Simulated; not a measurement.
# NbP2: tests of the settings, part 2 of 2

Aim, for NbP2: see how the k-point mesh moves the results.

DFT PBEsol, scalar-relativistic, plane waves, PAW. The steps go on from the part before.

### Step 10. K-point mesh: 16×16×8

Contents of input.yaml:

```yaml
crystal:
  lattice:
    - [4.4440017392, -1.6518649596, 0.0]
    - [4.4440017392, 1.6518649596, 0.0]
    - [-3.6822424675, 0.0, 6.6228937678]
  atoms:
    - { symbol: Nb, position: [0.84014981, 0.84014981, 0.79883344] }
    - { symbol: Nb, position: [0.15985019, 0.15985019, 0.20116656] }
    - { symbol: P, position: [0.59729157, 0.59729157, 0.90151873] }
    - { symbol: P, position: [0.40270843, 0.40270843, 0.09848127] }
    - { symbol: P, position: [0.13267672, 0.13267672, 0.52639047] }
    - { symbol: P, position: [0.86732328, 0.86732328, 0.47360953] }
basis:
  ecutwfc: 420
kpoints:
  mp_grid: { grid: [16, 16, 8] }
hamiltonian:
  xc: pbesol
scf:
  occupations: { method: gaussian, width: 0.1 }
output:
  forces: true
  stress: true
  eigenvalues: true
```

Launch:

```sh
> dft run input.yaml --threads 1 --pin off --max-ram 2560MiB --backend cpu --events-out ev --progress --plain --runs-dir out
```

Log (excerpt; [...] marks lines left out):

```text
Warning: RAYON_NUM_THREADS=1 ignored (pool sized by the plan → 1); use --threads N
[...]
Pseudopotentials: kind: paw
Pseudopotential: Nb, paw, valence charge 13, recommended cutoff 420 eV (normal), Nb.paw
Pseudopotential: P, paw, valence charge 5, recommended cutoff 420 eV (normal), P.paw
Functional definition: PBEsol
[...]
Crystal: 6 atoms, lattice volume = 97.236 Å³
Basis set: ecut = 420 eV, 1899 PW (Γ), exchange–correlation on 64×64×108 points (8 copies of the dense FFT grid, shifted against one another)
Bands: 29, of which v1, the nominal top of the filled ones, is band 23 counted from 1 (22 counted from 0)
Symmetry: 4 space group operations
Space group: C2/m (ITA 12), of the structure as read, at distance tolerance 4.6e-5 Å
k-points: 554 of 2048
[...]
SCF iter   1: F=—  HF=-11955.782385 eV  |F-HF|=—  |Δ(HF+E_count)|=         —  Δρ=6.29e-3  dr2=4.44e-2  ethr=1.77e-3  ⟨swp⟩=6.1  Hψ=78823  notcnv=0
[...]
SCF iter   6: F=-11955.778991 eV  HF=-11955.778991 eV  |F-HF|=1.88e-8  |Δ(HF+E_count)|=   9.87e-8  Δρ=5.22e-6  dr2=4.50e-8  ethr=2.17e-10  ⟨swp⟩=9.3  Hψ=74682  notcnv=0
[...]
SCF converged after 6 iterations
Free energy (F): -11955.778991 eV
[...]
E sigma→0 (E₀):  -11955.778131 eV
Entropy (-TS):   -0.001720 eV (-0.287 meV/atom)
Fermi energy:    12.630357 eV
[...]
--- Forces (eV/Å), atoms counted from 1 ---
  atom   1  Nb     0.02982780     0.00000000     0.09951052
  atom   2  Nb    -0.02982780     0.00000000    -0.09951052
  atom   3  P     -0.00695052     0.00000000    -0.00227814
  atom   4  P      0.00695052     0.00000000     0.00227814
  atom   5  P      0.31796030     0.00000000     0.02313691
  atom   6  P     -0.31796030     0.00000000    -0.02313691
[...]
--- Stress (GPa, compression-positive) ---
       -4.491931       0.000000       0.225126
        0.000000      -6.360737       0.000000
        0.225126       0.000000      -5.602635
  P = ⅓ Tr σ = -5.4851 GPa (-54.851 kbar)
--- Band table (eV; the first three rows and the last of 554) ---
[...]
```

It took 82 s on 1 thread of Intel Xeon Platinum 8259CL at 2.50GHz (Skylake/Cascade Lake), shared host; peak memory 1.3 GiB.

Result: -1992.6297 eV/atom at zero smearing, pressure -5.49 GPa, largest force 0.319 eV/Å and no gap on the mesh.

### Step 11. K-point mesh: 18×18×8

Changes to input.yaml since step 10:

```diff
@@ -15,3 +15,3 @@
 kpoints:
-  mp_grid: { grid: [16, 16, 8] }
+  mp_grid: { grid: [18, 18, 8] }
 hamiltonian:
```

Launch:

```sh
> dft run input.yaml --threads 1 --pin off --max-ram 2560MiB --backend cpu --events-out ev --progress --plain --runs-dir out
```

Log (excerpt; [...] marks lines left out):

```text
Warning: RAYON_NUM_THREADS=1 ignored (pool sized by the plan → 1); use --threads N
[...]
Pseudopotentials: kind: paw
Pseudopotential: Nb, paw, valence charge 13, recommended cutoff 420 eV (normal), Nb.paw
Pseudopotential: P, paw, valence charge 5, recommended cutoff 420 eV (normal), P.paw
Functional definition: PBEsol
[...]
Crystal: 6 atoms, lattice volume = 97.236 Å³
Basis set: ecut = 420 eV, 1899 PW (Γ), exchange–correlation on 64×64×108 points (8 copies of the dense FFT grid, shifted against one another)
Bands: 29, of which v1, the nominal top of the filled ones, is band 23 counted from 1 (22 counted from 0)
Symmetry: 4 space group operations
Space group: C2/m (ITA 12), of the structure as read, at distance tolerance 4.6e-5 Å
k-points: 695 of 2592
[...]
SCF iter   1: F=—  HF=-11955.782545 eV  |F-HF|=—  |Δ(HF+E_count)|=         —  Δρ=6.29e-3  dr2=4.44e-2  ethr=1.77e-3  ⟨swp⟩=6.1  Hψ=98890  notcnv=0
[...]
SCF iter   6: F=-11955.779153 eV  HF=-11955.779153 eV  |F-HF|=1.87e-8  |Δ(HF+E_count)|=   9.87e-8  Δρ=5.20e-6  dr2=4.48e-8  ethr=2.17e-10  ⟨swp⟩=9.2  Hψ=93557  notcnv=0
[...]
SCF converged after 6 iterations
Free energy (F): -11955.779153 eV
[...]
E sigma→0 (E₀):  -11955.778375 eV
Entropy (-TS):   -0.001556 eV (-0.259 meV/atom)
Fermi energy:    12.632397 eV
[...]
--- Forces (eV/Å), atoms counted from 1 ---
  atom   1  Nb     0.02939627     0.00000000     0.09951868
  atom   2  Nb    -0.02939627     0.00000000    -0.09951868
  atom   3  P     -0.00702337     0.00000000    -0.00212800
  atom   4  P      0.00702337     0.00000000     0.00212800
  atom   5  P      0.31749429     0.00000000     0.02349226
  atom   6  P     -0.31749429     0.00000000    -0.02349226
[...]
--- Stress (GPa, compression-positive) ---
       -4.490641       0.000000       0.226269
        0.000000      -6.360001       0.000000
        0.226269       0.000000      -5.605289
  P = ⅓ Tr σ = -5.4853 GPa (-54.853 kbar)
--- Band table (eV; the first three rows and the last of 695) ---
[...]
```

Wall time 2.1 min (1 thread of Intel Xeon Platinum 8259CL at 2.50GHz (Skylake/Cascade Lake), shared host); peak memory 1.5 GiB.

Result: -1992.6297 eV/atom at zero smearing, pressure -5.49 GPa, largest force 0.318 eV/Å and no gap on the mesh.

### Step 12. The sweep of the k-point mesh side by side

ΔE: energy per atom at zero smearing, less that of the run at 18×18×8. Pressure is positive in compression.

```csv
mesh,ΔE (meV/atom),pressure (GPa),largest change of a force component (eV/Å),gap on the mesh (eV),irreducible points,SCF cycles,CPU time
1×1×1,923,1.70,3.130,0.795,1,8,2 s
2×2×1,57.4,-5.72,1.261,0.543,3,7,2.7 s
4×4×2,3.40,-5.40,0.072,none,14,6,4.2 s
6×6×4,-0.24,-5.49,0.026,none,47,6,9.3 s
8×8×4,0.13,-5.49,0.022,none,78,6,16 s
10×10×6,-0.03,-5.49,0.007,none,172,6,30 s
12×12×6,-0.05,-5.49,0.006,none,242,6,60 s
14×14×6,0.03,-5.49,0.004,none,324,6,72 s
16×16×8,0.04,-5.49,0.000,none,554,6,82 s
18×18×8,0.00,-5.49,0.000,none,695,6,2.1 min
```

Times: CPU seconds on a shared machine, a rough guide.

### Step 13. What came out

The summary covers parts 1 to 2.

| quantity | value |
| --- | --- |
| k-point mesh: within 10 and 1 meV/atom of 18×18×8 from | 4×4×2; 6×6×4 |

What this shows: In the sweep of the k-point mesh, 6×6×4 already comes within 1 meV/atom of the reference, and so do all later runs, at about 0.074 of the reference's time. That is measured against the best run here, which may itself be short of the limit. The gaps on the coarsest meshes are artefacts of sampling: the crystal is a metal on the dense ones. The error changes sign along the series, since a k mesh isn't variational, and a metal needs dense meshes to resolve its Fermi surface. Forces stay within 0.01 eV/Å of the reference from 10×10×6 on. The listed cell is far from this method's equilibrium (-5.5 GPa, forces up to 0.32 eV/Å), so its values are not those of the relaxed crystal.
